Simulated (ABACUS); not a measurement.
Input of an ABACUS 3.10.1 run:

Contents of INPUT:

```
INPUT_PARAMETERS
suffix              HfB
calculation         scf
basis_type          pw
pseudo_dir          ./
symmetry            1
dft_functional      pbe
ecutwfc             76
pseudo_rcut         10
nspin               1
nbands              12
ks_solver           dav
smearing_method     fd
smearing_sigma      0.00367493
scf_thr             1e-08
scf_nmax            100
mixing_type         broyden
mixing_beta         0.7
cal_force           1
cal_stress          1
out_chg             1
out_pot             2
out_elf             1
```

STRU

```
ATOMIC_SPECIES
Hf 178.4900 Hf.upf
B 10.8100 B.upf

LATTICE_CONSTANT
1.8897261246

LATTICE_VECTORS
0.0000000000 2.3100000000 2.3100000000
2.3100000000 0.0000000000 2.3100000000
2.3100000000 2.3100000000 0.0000000000

ATOMIC_POSITIONS
Direct

Hf
0.0
1
0.5000000000 0.5000000000 0.5000000000 1 1 1

B
0.0
1
0.0000000000 0.0000000000 0.0000000000 1 1 1
```

Contents of KPT:

```
K_POINTS
0
Gamma
10 10 10 0 0 0
```

Potentials or basis: PseudoDojo NC SR 0.4.1 PBE standard, plane waves.

The run is started by

```sh
$ OMP_NUM_THREADS=1 mpirun -np 4 abacus > log
```

Task: Predict the pressure.

Result: 30.7 GPa.

Task: Predict the band gap on the k mesh.

Result: None (metal or under the smearing width).

Caveat: the pressure on the cell as given is tens of GPa. The run has no spin-orbit coupling, so splittings on Hf are missing.

The PBE single point behind this (2 atoms in its input) needed 5.7 s (wall time) on 4 MPI ranks of Intel Xeon Platinum 8488C (Sapphire Rapids). The host was shared with other jobs.
